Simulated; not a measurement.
**CH3NO2Si: reading failed and doubtful runs**

Aim: try 3 inputs for CH3NO2Si as typed, read how each ends, and find what has to change.

Computed with an electronic-structure code, Gaussian basis. Level: the settings change from run to run.

## (1) The geometry

The structure was relaxed beforehand with PBE0-D4 in a triple-zeta def2 set.

SMILES `OC1=N[SiH]1O`, 8 atoms, charge 0, spin multiplicity 1.

Atoms are counted from 1 here; the program's logs count them from 0.

Bond lengths: O1–C2 1.320 Å, O1–H6 0.973 Å, C2–N3 1.293 Å, C2–Si4 1.764 Å, N3–Si4 1.750 Å, Si4–O5 1.627 Å, Si4–H7 1.469 Å, O5–H8 0.960 Å. Angles: C2–O1–H6 107.2°, O1–C2–N3 128.7°, O1–C2–Si4 163.4°, N3–C2–Si4 67.8°, C2–N3–Si4 69.0°, C2–Si4–N3 43.2°, C2–Si4–O5 126.2°, C2–Si4–H7 124.9°, N3–Si4–O5 122.7°, N3–Si4–H7 122.4°, O5–Si4–H7 105.6°, Si4–O5–H8 118.1°.

## (2) Try 1

Contents of in.yaml:

```yaml
crystal:
  periodic: [false, false, false]
  atoms:
    - {symbol: O, position_ang: [-0.778193, 0.950511, 1.793152]}
    - {symbol: C, position_ang: [-0.243598, 0.210717, 0.839529]}
    - {symbol: N, position_ang: [0.985221, -0.168406, 0.703476]}
    - {symbol: Si, position_ang: [0.003338, -0.730585, -0.631916]}
    - {symbol: O, position_ang: [0.147142, -0.135483, -2.139065]}
    - {symbol: H, position_ang: [-0.066098, 1.176209, 2.416189]}
    - {symbol: H, position_ang: [-0.363861, -2.142655, -0.798523]}
    - {symbol: H, position_ang: [0.408149, 0.782492, -2.238742]}
basis:
  gaussian: {orbitals: def2-mTZVP, final_grid: {core_spheres: 5, valence_spheres: 4, degree: 11}, nuclear_model: gaussian}
total_charge: -1
magnetization: {spin_polarized: true, initial_magnetization: 1}
hamiltonian: {xc: {name: wB97X}}
scf: {lower_state_search: full}
smearing: {width: 0.1}
```

Launch:

```console
> dft run in.yaml --threads 2 --pin off --events-out ev --progress --plain --max-ram 4352MiB
```

The log of the run:

```text
Error: YAML parse error: error: line 18 column 1: unknown field `smearing`, expected one of crystal, accuracy, basis, kpoints, hamiltonian, magnetization, projection, total_charge, correlation, batch, efield, external_charges, scf, relax, neb, saddle, md, ramp, phonons, dielectric, real_time, elastic, magnetic_configurations, gw, evaluate, workflow, output, checkpoint, execution
  --> <input>:18:1
   |
16 | hamiltonian: {xc: {name: wB97X}}
17 | scf: {lower_state_search: full}
18 | smearing: {width: 0.1}
   | ^ unknown field `smearing`, expected one of crystal, accuracy, basis, kpoints, hamiltonian, magnetization, projection, total_charge, correlation, batch, efield, external_charges, scf, relax, neb, saddle, md, ramp, phonons, dielectric, real_time, elastic, magnetic_configurations, gw, evaluate, workflow, output, checkpoint, execution
```

It took 0.05 s on 2 threads of Arm Neoverse V2, shared host.

Diagnosis: Refused before any calculation. The input holds a key that doesn't belong there. It also asks for charge -1 and multiplicity 2, another species or state than the molecule above. To mend it, remove the key, or spell it as the input reference has it, and set charge and spin to those of the species named.

## (3) Try 2

Contents of in.yaml:

```yaml
crystal:
  periodic: [false, false, false]
  atoms:
    - {symbol: O, position_ang: [-0.778193, 0.950511, 1.793152]}
    - {symbol: C, position_ang: [-0.243598, 0.210717, 0.839529]}
    - {symbol: N, position_ang: [0.985221, -0.168406, 0.703476]}
    - {symbol: Si, position_ang: [0.003338, -0.730585, -0.631916]}
    - {symbol: O, position_ang: [0.147142, -0.135483, -2.139065]}
    - {symbol: H, position_ang: [-0.066098, 1.176209, 2.416189]}
    - {symbol: H, position_ang: [-0.363861, -2.142655, -0.798523]}
    - {symbol: H, position_ang: [0.408149, 0.782492, -2.238742]}
basis:
  gaussian: {orbitals: def2-TZVPD}
total_charge: 1
magnetization: {spin_polarized: true, initial_magnetization: 1}
hamiltonian: {xc: {name: r2SCANh}, pseudopotentials: {relativity: scalar}}
kpoints: {mp_grid: {grid: [2, 2, 2]}}
output: {forces: true}
```

The command is unchanged.

The log of the run:

```text
Error: invalid value for `basis.gaussian`: such a run doesn't read kpoints; remove what it names
```

It took 0.05 s on 2 threads of Arm Neoverse V2, shared host.

What is wrong: The program refused the input. The input holds a key that doesn't belong there. It also asks for charge 1 and multiplicity 2, another species or state than the molecule above. 

## (4) Try 3

Contents of in.yaml:

```yaml
crystal:
  periodic: [false, false, false]
  atoms:
    - {symbol: O, position_ang: [-0.778193, 0.950511, 1.793152]}
    - {symbol: C, position_ang: [1.285221, -0.168406, 1.003476]}
    - {symbol: N, position_ang: [0.985221, -0.168406, 0.703476]}
    - {symbol: Si, position_ang: [0.003338, -0.730585, -0.631916]}
    - {symbol: O, position_ang: [0.147142, -0.135483, -2.139065]}
    - {symbol: H, position_ang: [-0.066098, 1.176209, 2.416189]}
    - {symbol: H, position_ang: [-0.363861, -2.142655, -0.798523]}
    - {symbol: H, position_ang: [0.408149, 0.782492, -2.238742]}
basis:
  gaussian: {orbitals: def2-TZVPP, fitting: {mean_field: cc-pVTZ-jkfit}}
magnetization: {spin_polarized: true, initial_magnetization: 0}
hamiltonian: {xc: {name: wB97X-V}}
output: {forces: true}
```

The command is unchanged.

The log of the run, shortened:

```text
Functional definition: wB97X-V
  name "wB97X-V"
  cite "Mardirossian & Head-Gordon, Phys. Chem. Chem. Phys. 16, 9904 (2014) doi:10.1039/C3CP54374A"
  cite "Becke, J. Chem. Phys. 107, 8554 (1997) doi:10.1063/1.475007"
  cite "Vydrov & Van Voorhis, J. Chem. Phys. 133, 244103 (2010) doi:10.1063/1.3521275"
[...]
      + integral(e_c_pw_opposite_spin*poly(b97_u_opposite, cos0, cos1)) + vv10(b, c)
527 factors; integrals over basis functions are off by at most 9.9e-1 eV
527 factors; integrals over basis functions are off by at most 8.7e-7 eV
[...]
mean field -14321.16996369 eV, -526.2932889281 hartree, gradient 2.5e-5 eV, S^2 0.487850; 6 other end points of the search recorded, 0 dependent functions left out
[...]
reference -14321.16996213 eV, -526.2932888704 hartree; 23, 23 occupied and 185, 185 virtual orbitals, 527 factors
Total energy: -14321.16996213 eV, -526.2932888704 hartree
Atom 0 at    -0.778193     0.950511     1.793152 Å, force     1.207343    -0.734370    -0.825846 eV/Å
Atom 1 at     1.285221    -0.168406     1.003476 Å, force   859.193627     4.138778   862.129029 eV/Å
Atom 2 at     0.985221    -0.168406     0.703476 Å, force  -852.067227    -1.645860  -853.076509 eV/Å
Atom 3 at     0.003338    -0.730585    -0.631916 Å, force    -8.989305    -0.736677    -7.224786 eV/Å
Atom 4 at     0.147142    -0.135483    -2.139065 Å, force     0.744504    -0.212990    -0.821596 eV/Å
Atom 5 at    -0.066098     1.176209     2.416189 Å, force    -0.414437     0.043533    -0.002817 eV/Å
Atom 6 at    -0.363861    -2.142655    -0.798523 Å, force     0.542072    -0.921023    -0.119206 eV/Å
Atom 7 at     0.408149     0.782492    -2.238742 Å, force    -0.216577     0.068609    -0.058270 eV/Å
Dipole moment:     1.151627    -0.519438    -0.917173 e Å
```

Wall time 35 s (2 threads of Arm Neoverse V2, shared host); peak memory 0.78 GiB.

What is wrong: The run converged, but a converged run isn't a right one. One atom was put on top of another. The shortest distance is 0.42 Å (C2–N3), against 0.96 Å in the relaxed molecule. Its energy is no property of the relaxed molecule. Cure: restore the atom's position.

## (5) Summary

```csv
try,level,ended,cause,time
1,wB97X/def2-mTZVP,refused,the input holds a key that doesn't belong there,0.05 s
2,r2SCANh/def2-TZVPD,refused,the input holds a key that doesn't belong there,0.05 s
3,wB97X-V/def2-TZVPP,converged,one atom was put on top of another,35 s
```

2 refused, 1 converged. A refusal costs next to no computing time. The dangerous case is the input that converges on a wrong geometry, charge, spin, basis or grid: often only a look at the input shows it.
